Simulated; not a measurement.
# AlCo: biaxial against axial strain

The task, for AlCo: strain the cell in the xy plane and along z independently.

Program: an electronic-structure code. Level of theory: DFT PBE, scalar-relativistic, plane waves, PAW. These are calculated values, not measurements.

## 1. Starting point

The structure is cubic, space group Pm-3m (No. 221). Conventional cell: a = 2.819 Å, b = 2.819 Å, c = 2.819 Å, α = 90.00°, β = 90.00°, γ = 90.00°. Al (site symmetry m-3m) is surrounded by 8 Co at 2.44 Å. Co (site symmetry m-3m) has 8 Al at 2.44 Å as nearest neighbours.

As a file:

```cif
data_structure
_symmetry_space_group_name_H-M 'Pm-3m'
_symmetry_Int_Tables_number 221
_cell_length_a 2.8194
_cell_length_b 2.8194
_cell_length_c 2.8194
_cell_angle_alpha 90.000
_cell_angle_beta 90.000
_cell_angle_gamma 90.000
_cell_volume 22.41
loop_
_atom_site_label
_atom_site_type_symbol
_atom_site_symmetry_multiplicity
_atom_site_Wyckoff_symbol
_atom_site_fract_x
_atom_site_fract_y
_atom_site_fract_z
_atom_site_occupancy
Al1 Al 1 a 0.00000 0.00000 0.00000 1
Co1 Co 1 b 0.50000 0.50000 0.50000 1
```

It goes back to an entry of the Materials Project.

The cell is taken as given, not relaxed at this level.

## 2. The reference cell

Reference values: F = -5664.8267 eV; pressure 6.67 GPa; largest force 0.000 eV/Å; gap on the mesh none (metal). It was computed beforehand with the settings of the runs below.

## 3. Next: biaxial against axial strain

The cell is strained by p along both x and y and by q along z, with fractional coordinates fixed.

## 4. Point p = -0.080, q = -0.080

input.yaml

```yaml
crystal:
  lattice:
    - [2.5938509532, 0.0, 0.0]
    - [0.0, 2.5938509532, 0.0]
    - [0.0, 0.0, 2.5938509532]
  atoms:
    - { symbol: Al, position: [0.0, 0.0, 0.0], spin: -0.01 }
    - { symbol: Co, position: [0.5, 0.5, 0.5], spin: 0.16 }
basis:
  ecutwfc: 420
kpoints:
  mp_grid: { grid: [16, 16, 16] }
hamiltonian:
  xc: pbe
scf:
  occupations: { method: gaussian, width: 0.15 }
output:
  forces: true
  stress: true
  eigenvalues: true
  populations: true
  write_density: true
  write_potential: true
  elf: true
  volumetric_format: npy
magnetization:
  spin_polarized: true
```

Command:

```
> dft run input.yaml --threads 1 --pin off --max-ram 2560MiB --backend cpu --events-out ev --progress --plain --runs-dir out
```

The log of the run (excerpt; [...] marks lines left out):

```text
Warning: RAYON_NUM_THREADS=1 ignored (pool sized by the plan → 1); use --threads N
[...]
Pseudopotentials: kind: paw
Pseudopotential: Al, paw, valence charge 3, recommended cutoff 420 eV (normal), Al.paw
Pseudopotential: Co, paw, valence charge 17, recommended cutoff 420 eV (normal), Co.paw
Functional definition: PBE
[...]
Crystal: 2 atoms, lattice volume = 17.452 Å³
Basis set: ecut = 420 eV, 341 PW (Γ), exchange–correlation on 36×36×36 points (8 copies of the dense FFT grid, shifted against one another)
Bands: 15, of which v1, the nominal top of the filled ones, is band 10 counted from 1 (9 counted from 0)
Symmetry: 48 space group operations
Space group: Pm-3m (ITA 221), of the structure as read, at distance tolerance 2.6e-5 Å
Magnetic group: BNS 221.92 (UNI 1594), of the structure as read, at distance tolerance 2.6e-5 Å
k-points: 165 of 4096
[...]
Starting moments: Σ|m| = 0.17 μB on 2 of 2 sites
[...]
SCF iter   1: F=—  HF=-5657.732493 eV  |F-HF|=—  |Δ(HF+E_count)|=         —  Δρ=1.00e-1 (↑1.00e-1 ↓7.14e-2)  dr2=2.66e0  dr2_m=4.48e-2  M=0.000 μB ∫|m|=0.012 μB  β_m=0.30  ethr=3.10e-3  ⟨swp⟩=4.6  Hψ=22675  notcnv=0
[...]
SCF iter  11: F=-5663.537896 eV  HF=-5663.537896 eV  |F-HF|=1.27e-11  |Δ(HF+E_count)|=  6.37e-11  Δρ=2.29e-7 (↑2.24e-7 ↓2.29e-7)  dr2=1.74e-11  dr2_m=6.91e-15  M=-0.000 μB ∫|m|=0.000 μB  ethr=1.00e-12  ⟨swp⟩=6.8  Hψ=25367  notcnv=0
[...]
the search or the solves at the SCF's close seem to have found levels that the self-consistency loop had missed (the run counts 2). By its estimate they hold under 1e-12 electrons; where the run keeps them, the occupations were computed again with them
WARN: the starting moments were not kept: the SCF closed with an absolute magnetisation of 6.2e-8 μB, where they sum to 0.17 μB in size (2 sites). That is at most 0.1 of that sum. Measured as dr2_m measures the in/out step, that magnetisation stands 2.7e-15 eV from none, at or under the [...]
SCF converged after 11 iterations
Magnetization: -0.0000 μB (10.0000 up, 10.0000 down)
Absolute magnetization: 0.0000 μB (∫|ρ↑−ρ↓|, with the PAW one-centre terms)
Spin contamination: 0.0000 ħ² per cell (⟨S²⟩ above its minimum at these occupations)
Per-site moments (μB) at R_I (Å): [(6.802577229709315e-9, 0.9266155878794435), (-3.138237102429372e-8, 0.9266155878794435)]
Free energy (F): -5663.537896 eV
[...]
E sigma→0 (E₀):  -5663.535381 eV
Entropy (-TS):   -0.005032 eV (-2.516 meV/atom)
Fermi energy:    20.078693 eV
[...]
--- Forces (eV/Å), atoms counted from 1 ---
  atom   1  Al    -0.00000000     0.00000000     0.00000000
  atom   2  Co     0.00000000    -0.00000000    -0.00000000
[...]
--- Stress (GPa, compression-positive) ---
       93.227887      -0.000000       0.000000
       -0.000000      93.227887       0.000000
       -0.000000       0.000000      93.227887
  P = ⅓ Tr σ = 93.2279 GPa (932.279 kbar)
--- Band table (eV; the first three rows and the last of 330) ---
  k-point 0 ↑: bands = ["-75.1829", "-38.4736", "-38.4736", "-38.4736", "6.9272", "15.5235", "15.5235", "18.8056", "18.8056", "18.8056", "27.6378", "27.6378", "27.6378", "29.9856", "29.9856"]
[...]
--- Löwdin populations: 2 sites ---
  site symbol       q [e]    m [muB]
     0     Al      3.0845     0.0000
     1     Co     16.7196    -0.0000
  spilling = 0.009795 (of n_electrons = 20.000000)
```

Run time: 9.8 s. Hardware: 1 thread of Arm Neoverse V2, shared host; peak memory 0.36 GiB.

Site by site:

```
atom  Löwdin electrons
 Al1              3.08
 Co2             16.72
```

The Löwdin counts miss 0.20 of the 20 electrons, which the atomic orbitals do not span, so they are no charges.

Density in a lattice plane of the grid's cell (edges 2.59 and 2.59 Å, at 0.000 of the third edge), which holds Al.

Values in e/Å³, 12 rows by 12 columns:
```
0.08 0.09 0.12 0.21 0.30 0.33 0.34 0.33 0.30 0.21 0.12 0.09
0.10 0.12 0.18 0.27 0.33 0.35 0.35 0.35 0.33 0.27 0.18 0.12
0.19 0.21 0.27 0.33 0.36 0.37 0.37 0.37 0.36 0.33 0.27 0.21
0.29 0.30 0.33 0.36 0.38 0.38 0.39 0.38 0.38 0.36 0.33 0.30
0.32 0.33 0.35 0.37 0.38 0.40 0.41 0.40 0.38 0.37 0.35 0.33
0.33 0.34 0.35 0.37 0.39 0.41 0.43 0.41 0.39 0.37 0.35 0.34
0.32 0.33 0.35 0.37 0.38 0.40 0.41 0.40 0.38 0.37 0.35 0.33
0.29 0.30 0.33 0.36 0.38 0.38 0.39 0.38 0.38 0.36 0.33 0.30
0.19 0.21 0.27 0.33 0.36 0.37 0.37 0.37 0.36 0.33 0.27 0.21
0.10 0.12 0.18 0.27 0.33 0.35 0.35 0.35 0.33 0.27 0.18 0.12
0.08 0.09 0.12 0.21 0.30 0.33 0.34 0.33 0.30 0.21 0.12 0.09
0.07 0.08 0.10 0.19 0.29 0.32 0.33 0.32 0.29 0.19 0.10 0.08
```
Columns run along the first of these edges and rows up along the second, over one cell in 12 and 12 even steps from the bottom left corner. Atoms in the plane (fractional): Al at (0.00, 0.00).

ELF in the same plane.

Ten even steps from ' ' (0.01) to '@' (0.51):
```
..        ..::++##%%@@@@@@@@@@%%##++::..        
          ..--**##@@@@@@@@@@@@@@##**--..        
        ..--++##%%@@@@@@@@@@@@@@%%##++--..      
    ..::--++##%%@@@@@@@@@@@@@@@@@@%%##++--::..  
::::--==++##%%@@@@@@@@@@@@@@@@@@@@@@%%##++==--::
++++**##%%@@@@@@@@@@@@@@@@@@@@@@@@@@@@@@%%##**++
####%%%%@@@@@@@@@@@@@@@@@@@@@@@@@@@@@@@@@@%%%%##
@@@@@@@@@@@@@@@@@@@@@@%%%%%%@@@@@@@@@@@@@@@@@@@@
@@@@@@@@@@@@@@@@@@@@%%%%%%%%%%@@@@@@@@@@@@@@@@@@
@@@@@@@@@@@@@@@@@@@@%%%%%%%%%%@@@@@@@@@@@@@@@@@@
@@@@@@@@@@@@@@@@@@@@%%%%%%%%%%@@@@@@@@@@@@@@@@@@
@@@@@@@@@@@@@@@@@@@@@@%%%%%%@@@@@@@@@@@@@@@@@@@@
####%%%%@@@@@@@@@@@@@@@@@@@@@@@@@@@@@@@@@@%%%%##
++++**##%%@@@@@@@@@@@@@@@@@@@@@@@@@@@@@@%%##**++
::::--==++##%%@@@@@@@@@@@@@@@@@@@@@@%%##++==--::
    ..::--++##%%@@@@@@@@@@@@@@@@@@%%##++--::..  
        ..--++##%%@@@@@@@@@@@@@@%%##++--..      
          ..--**##@@@@@@@@@@@@@@##**--..        
..        ..::++##%%@@@@@@@@@@%%##++::..        
....        ::==**%%@@@@@@@@@@%%**==::        ..
```
Columns run along the first of these edges and rows up along the second, over one cell in 24 and 20 even steps from the bottom left corner. Atoms in the plane (fractional): Al at (0.00, 0.00).

Both are smooth fields of the valence electrons: close to the nuclei they are not physical.

Maxima of ELF outside the ion cores: 0.52 beside Al, off the lines to its neighbours, 1.1 Å from Al; 0.51 on the Al–Al line, 1.2 Å from Al.

## 5. Point p = -0.080, q = 0.000

Changes to input.yaml since step 4:

```diff
@@ -4,3 +4,3 @@
     - [0.0, 2.5938509532, 0.0]
-    - [0.0, 0.0, 2.5938509532]
+    - [0.0, 0.0, 2.81940321]
   atoms:
@@ -21,6 +21,2 @@
   populations: true
-  write_density: true
-  write_potential: true
-  elf: true
-  volumetric_format: npy
 magnetization:
```

Command:

```
> dft run input.yaml --threads 1 --pin off --max-ram 2560MiB --backend cpu --events-out ev --progress --plain --runs-dir out
```

The log of the run (excerpt; [...] marks lines left out):

```text
Warning: RAYON_NUM_THREADS=1 ignored (pool sized by the plan → 1); use --threads N
[...]
[... 4 set-up lines as earlier in the session ...]
[...]
Crystal: 2 atoms, lattice volume = 18.969 Å³
Basis set: ecut = 420 eV, 381 PW (Γ), exchange–correlation on 36×36×40 points (8 copies of the dense FFT grid, shifted against one another)
Bands: 15, of which v1, the nominal top of the filled ones, is band 10 counted from 1 (9 counted from 0)
Symmetry: 16 space group operations
Space group: P4/mmm (ITA 123), of the structure as read, at distance tolerance 2.7e-5 Å
Magnetic group: BNS 123.339 (UNI 999), of the structure as read, at distance tolerance 2.7e-5 Å
k-points: 405 of 4096
[...]
Starting moments: Σ|m| = 0.17 μB on 2 of 2 sites
[...]
WARN: the starting moments were not kept: the SCF closed with an absolute magnetisation of 1.0e-5 μB, where they sum to 0.17 μB in size (2 sites). That is at most 0.1 of that sum. Measured as dr2_m measures the in/out step, that magnetisation stands 2.3e-10 eV from none, at or under the [...]
Absolute magnetization: 0.0000 μB (∫|ρ↑−ρ↓|, with the PAW one-centre terms)
Spin contamination: 0.0000 ħ² per cell (⟨S²⟩ above its minimum at these occupations)
Per-site moments (μB) at R_I (Å): [(-3.5126074331841867e-7, 0.9542302860769274), (8.570173339114805e-6, 0.9542302860769274)]
Free energy (F): -5664.162832 eV
[...]
E sigma→0 (E₀):  -5664.158435 eV
Entropy (-TS):   -0.008794 eV (-4.397 meV/atom)
Fermi energy:    18.085845 eV
[...]
--- Forces (eV/Å), atoms counted from 1 ---
  atom   1  Al    -0.00000000     0.00000000     0.00000000
  atom   2  Co     0.00000000    -0.00000000    -0.00000000
[...]
--- Stress (GPa, compression-positive) ---
       62.744481      -0.000000      -0.000000
       -0.000000      62.744481      -0.000000
       -0.000000      -0.000000      44.338387
  P = ⅓ Tr σ = 56.6091 GPa (566.091 kbar)
--- Band table (eV; the first three rows and the last of 810) ---
  k-point 0 ↑: bands = ["-76.7724", "-40.1337", "-40.0254", "-40.0254", "5.7410", "14.1560", "14.3690", "17.0819", "17.0819", "17.4476", "23.0954", "26.4971", "26.4971", "27.3489", "28.0496"]
[...]
--- Löwdin populations: 2 sites ---
  site symbol       q [e]    m [muB]
     0     Al      3.1216    -0.0000
     1     Co     16.6925     0.0000
  spilling = 0.009298 (of n_electrons = 20.000000)
```

Wall time 55 s (1 thread of Arm Neoverse V2, shared host); peak memory 0.47 GiB.

## 6. Point p = -0.080, q = 0.080

Changes to input.yaml since step 5:

```diff
@@ -4,3 +4,3 @@
     - [0.0, 2.5938509532, 0.0]
-    - [0.0, 0.0, 2.81940321]
+    - [0.0, 0.0, 3.0449554668]
   atoms:
```

Command:

```
> dft run input.yaml --threads 1 --pin off --max-ram 2560MiB --backend cpu --events-out ev --progress --plain --runs-dir out
```

The log of the run (excerpt; [...] marks lines left out):

```text
[...]
the search or the solves at the SCF's close seem to have found levels that the self-consistency loop had missed (the run counts 4). By its estimate they hold under 1e-12 electrons; where the run keeps them, the occupations were computed again with them
WARN: the starting moments were not kept: the SCF closed with an absolute magnetisation of 4.0e-7 μB, where they sum to 0.17 μB in size (2 sites). That is at most 0.1 of that sum. Measured as dr2_m measures the in/out step, that magnetisation stands 9.7e-14 eV from none, at or under the [...]
SCF converged after 14 iterations
Magnetization: -0.0000 μB (10.0000 up, 10.0000 down)
Absolute magnetization: 0.0000 μB (∫|ρ↑−ρ↓|, with the PAW one-centre terms)
Spin contamination: 0.0000 ħ² per cell (⟨S²⟩ above its minimum at these occupations)
Per-site moments (μB) at R_I (Å): [(9.720714117043434e-10, 0.9832714169015166), (-6.451365069725243e-8, 0.9832714169015166)]
Free energy (F): -5664.443027 eV
[...]
E sigma→0 (E₀):  -5664.438106 eV
Entropy (-TS):   -0.009841 eV (-4.921 meV/atom)
Fermi energy:    16.366107 eV
[...]
--- Forces (eV/Å), atoms counted from 1 ---
  atom   1  Al    -0.00000000     0.00000000     0.00000000
  atom   2  Co     0.00000000     0.00000000     0.00000000
[...]
--- Stress (GPa, compression-positive) ---
       39.630214       0.000000       0.000000
        0.000000      39.630214       0.000000
        0.000000       0.000000      17.264595
  P = ⅓ Tr σ = 32.1750 GPa (321.750 kbar)
--- Band table (eV; the first three rows and the last of 810) ---
  k-point 0 ↑: bands = ["-78.1228", "-41.5051", "-41.3558", "-41.3558", "4.7342", "12.9741", "13.3428", "15.6897", "15.6897", "16.2522", "19.4917", "24.6813", "25.5217", "25.5217", "26.3887"]
[...]
--- Löwdin populations: 2 sites ---
  site symbol       q [e]    m [muB]
     0     Al      3.1569    -0.0000
     1     Co     16.6687    -0.0000
  spilling = 0.008719 (of n_electrons = 20.000000)
```

Wall time 33 s (1 thread of Arm Neoverse V2, shared host); peak memory 0.47 GiB.

## 7. At p = 0.000, q = -0.080

Changes to input.yaml since step 6:

```diff
@@ -2,5 +2,5 @@
   lattice:
-    - [2.5938509532, 0.0, 0.0]
-    - [0.0, 2.5938509532, 0.0]
-    - [0.0, 0.0, 3.0449554668]
+    - [2.81940321, 0.0, 0.0]
+    - [0.0, 2.81940321, 0.0]
+    - [0.0, 0.0, 2.5938509532]
   atoms:
```

Command:

```
> dft run input.yaml --threads 1 --pin off --max-ram 2560MiB --backend cpu --events-out ev --progress --plain --runs-dir out
```

The log of the run (excerpt; [...] marks lines left out):

```text
Warning: RAYON_NUM_THREADS=1 ignored (pool sized by the plan → 1); use --threads N
[...]
[... 4 set-up lines as earlier in the session ...]
[...]
Crystal: 2 atoms, lattice volume = 20.619 Å³
Basis set: ecut = 420 eV, 413 PW (Γ), exchange–correlation on 40×40×36 points (8 copies of the dense FFT grid, shifted against one another)
Bands: 15, of which v1, the nominal top of the filled ones, is band 10 counted from 1 (9 counted from 0)
[... 2 set-up lines as earlier in the session ...]
Magnetic group: BNS 123.339 (UNI 999), of the structure as read, at distance tolerance 2.7e-5 Å
k-points: 405 of 4096
[...]
Starting moments: Σ|m| = 0.17 μB on 2 of 2 sites
[...]
WARN: the starting moments were not kept: the SCF closed with an absolute magnetisation of 3.0e-6 μB, where they sum to 0.17 μB in size (2 sites). That is at most 0.1 of that sum. Measured as dr2_m measures the in/out step, that magnetisation stands 2.0e-11 eV from none, at or under the [...]
Absolute magnetization: 0.0000 μB (∫|ρ↑−ρ↓|, with the PAW one-centre terms)
Spin contamination: 0.0000 ħ² per cell (⟨S²⟩ above its minimum at these occupations)
Per-site moments (μB) at R_I (Å): [(-9.929872349293063e-8, 0.9810680047946434), (2.590514148244003e-6, 0.9810680047946434)]
Free energy (F): -5664.560776 eV
[...]
E sigma→0 (E₀):  -5664.555091 eV
Entropy (-TS):   -0.011371 eV (-5.686 meV/atom)
Fermi energy:    16.520078 eV
[...]
--- Forces (eV/Å), atoms counted from 1 ---
  atom   1  Al     0.00000000     0.00000000     0.00000000
  atom   2  Co     0.00000000     0.00000000     0.00000000
[...]
--- Stress (GPa, compression-positive) ---
       20.185864       0.000000       0.000000
        0.000000      20.185864       0.000000
        0.000000       0.000000      45.057243
  P = ⅓ Tr σ = 28.4763 GPa (284.763 kbar)
--- Band table (eV; the first three rows and the last of 810) ---
  k-point 0 ↑: bands = ["-78.2989", "-41.6361", "-41.6361", "-41.4933", "4.6810", "12.9696", "13.1448", "15.3781", "15.7878", "15.7878", "22.0692", "22.0692", "25.4754", "25.4839", "25.8135"]
[...]
--- Löwdin populations: 2 sites ---
  site symbol       q [e]    m [muB]
     0     Al      3.1577    -0.0000
     1     Co     16.6590     0.0000
  spilling = 0.009164 (of n_electrons = 20.000000)
```

Wall time 65 s (1 thread of Arm Neoverse V2, shared host); peak memory 0.49 GiB.

## 8. p = 0.000, q = 0.080

Changes to input.yaml since step 7:

```diff
@@ -4,3 +4,3 @@
     - [0.0, 2.81940321, 0.0]
-    - [0.0, 0.0, 2.5938509532]
+    - [0.0, 0.0, 3.0449554668]
   atoms:
```

Command:

```
> dft run input.yaml --threads 1 --pin off --max-ram 2560MiB --backend cpu --events-out ev --progress --plain --runs-dir out
```

The log of the run (excerpt; [...] marks lines left out):

```text
[...]
SCF converged after 12 iterations
Magnetization: 0.1005 μB (10.0502 up, 9.9498 down)
Absolute magnetization: 0.1420 μB (∫|ρ↑−ρ↓|, with the PAW one-centre terms)
Spin contamination: 0.0041 ħ² per cell (⟨S²⟩ above its minimum at these occupations)
Per-site moments (μB) at R_I (Å): [(-0.005852207344733634, 1.0347466654336666), (0.11937391279973437, 1.0347466654336666)]
Free energy (F): -5664.789311 eV
[...]
E sigma→0 (E₀):  -5664.784432 eV
Entropy (-TS):   -0.009758 eV (-4.879 meV/atom)
Fermi energy:    13.596532 eV
[...]
--- Forces (eV/Å), atoms counted from 1 ---
  atom   1  Al     0.00000000    -0.00000000     0.00000000
  atom   2  Co    -0.00000000    -0.00000000     0.00000000
[...]
--- Stress (GPa, compression-positive) ---
       -3.744332       0.000000       0.000000
        0.000000      -3.744332       0.000000
        0.000000       0.000000     -11.336353
  P = ⅓ Tr σ = -6.2750 GPa (-62.750 kbar)
--- Band table (eV; the first three rows and the last of 810) ---
  k-point 0 ↑: bands = ["-80.9998", "-44.3568", "-44.2572", "-44.2572", "2.9277", "10.7870", "10.9734", "12.8627", "12.8627", "13.0894", "17.7347", "20.3786", "20.3786", "21.7195", "22.4920"]
[...]
--- Löwdin populations: 2 sites ---
  site symbol       q [e]    m [muB]
     0     Al      3.2157    -0.0128
     1     Co     16.6077     0.1185
  spilling = 0.008829 (of n_electrons = 20.000000)
```

Wall time 28 s (1 thread of Arm Neoverse V2, shared host); peak memory 0.5 GiB.

## 9. Point p = 0.080, q = -0.080

Changes to input.yaml since step 8:

```diff
@@ -2,5 +2,5 @@
   lattice:
-    - [2.81940321, 0.0, 0.0]
-    - [0.0, 2.81940321, 0.0]
-    - [0.0, 0.0, 3.0449554668]
+    - [3.0449554668, 0.0, 0.0]
+    - [0.0, 3.0449554668, 0.0]
+    - [0.0, 0.0, 2.5938509532]
   atoms:
```

Command:

```
> dft run input.yaml --threads 1 --pin off --max-ram 2560MiB --backend cpu --events-out ev --progress --plain --runs-dir out
```

The log of the run (excerpt; [...] marks lines left out):

```text
[...]
SCF converged after 11 iterations
Magnetization: 0.2505 μB (10.1252 up, 9.8748 down)
Absolute magnetization: 0.3394 μB (∫|ρ↑−ρ↓|, with the PAW one-centre terms)
Spin contamination: 0.0116 ħ² per cell (⟨S²⟩ above its minimum at these occupations)
Per-site moments (μB) at R_I (Å): [(-0.014049934057075691, 1.036836009641769), (0.2919741999335933, 1.036836009641769)]
Free energy (F): -5664.581893 eV
[...]
E sigma→0 (E₀):  -5664.575927 eV
Entropy (-TS):   -0.011931 eV (-5.966 meV/atom)
Fermi energy:    13.622904 eV
[...]
--- Forces (eV/Å), atoms counted from 1 ---
  atom   1  Al    -0.00000000     0.00000000     0.00000000
  atom   2  Co    -0.00000000    -0.00000000     0.00000000
[...]
--- Stress (GPa, compression-positive) ---
      -13.145881       0.000000       0.000000
        0.000000     -13.145881       0.000000
        0.000000       0.000000      20.014571
  P = ⅓ Tr σ = -2.0924 GPa (-20.924 kbar)
--- Band table (eV; the first three rows and the last of 810) ---
  k-point 0 ↑: bands = ["-80.9648", "-44.3392", "-44.3392", "-44.0610", "2.9787", "10.7076", "10.9727", "12.6314", "13.2826", "13.2826", "17.7736", "17.7736", "21.6694", "21.8641", "23.8423"]
[...]
--- Löwdin populations: 2 sites ---
  site symbol       q [e]    m [muB]
     0     Al      3.2238    -0.0290
     1     Co     16.6046     0.2905
  spilling = 0.008580 (of n_electrons = 20.000000)
```

It took 29 s on 1 thread of Arm Neoverse V2, shared host; peak memory 0.5 GiB.

## 10. Point p = 0.080, q = 0.000

Changes to input.yaml since step 9:

```diff
@@ -4,3 +4,3 @@
     - [0.0, 3.0449554668, 0.0]
-    - [0.0, 0.0, 2.5938509532]
+    - [0.0, 0.0, 2.81940321]
   atoms:
```

Command:

```
> dft run input.yaml --threads 1 --pin off --max-ram 2560MiB --backend cpu --events-out ev --progress --plain --runs-dir out
```

The log of the run (excerpt; [...] marks lines left out):

```text
Warning: RAYON_NUM_THREADS=1 ignored (pool sized by the plan → 1); use --threads N
[...]
[... 4 set-up lines as earlier in the session ...]
[...]
Crystal: 2 atoms, lattice volume = 26.141 Å³
Basis set: ecut = 420 eV, 489 PW (Γ), exchange–correlation on 48×48×40 points (8 copies of the dense FFT grid, shifted against one another)
Bands: 15, of which v1, the nominal top of the filled ones, is band 10 counted from 1 (9 counted from 0)
[... 1 set-up line as earlier in the session ...]
Space group: P4/mmm (ITA 123), of the structure as read, at distance tolerance 3.0e-5 Å
Magnetic group: BNS 123.339 (UNI 999), of the structure as read, at distance tolerance 3.0e-5 Å
k-points: 405 of 4096
[...]
Starting moments: Σ|m| = 0.17 μB on 2 of 2 sites
[...]
Per-site moments (μB) at R_I (Å): [(-0.013692830143004561, 1.0615874443752404), (0.22877143733671457, 1.0615874443752404)]
Free energy (F): -5664.634658 eV
[...]
E sigma→0 (E₀):  -5664.628743 eV
Entropy (-TS):   -0.011831 eV (-5.915 meV/atom)
Fermi energy:    12.360270 eV
[...]
--- Forces (eV/Å), atoms counted from 1 ---
  atom   1  Al    -0.00000000     0.00000000     0.00000000
  atom   2  Co     0.00000000     0.00000000     0.00000000
[...]
--- Stress (GPa, compression-positive) ---
      -19.082322       0.000000       0.000000
        0.000000     -19.082322       0.000000
        0.000000       0.000000      -8.851075
  P = ⅓ Tr σ = -15.6719 GPa (-156.719 kbar)
--- Band table (eV; the first three rows and the last of 810) ---
  k-point 0 ↑: bands = ["-82.1996", "-45.5333", "-45.5333", "-45.4038", "2.2051", "9.8062", "9.9623", "11.5799", "11.8371", "11.8371", "17.0338", "17.0338", "19.6789", "20.3858", "20.6660"]
[...]
--- Löwdin populations: 2 sites ---
  site symbol       q [e]    m [muB]
     0     Al      3.2422    -0.0308
     1     Co     16.5836     0.2267
  spilling = 0.008709 (of n_electrons = 20.000000)
```

It took 30 s on 1 thread of Arm Neoverse V2, shared host; peak memory 0.52 GiB.

(Continued in part 2 of 2.)
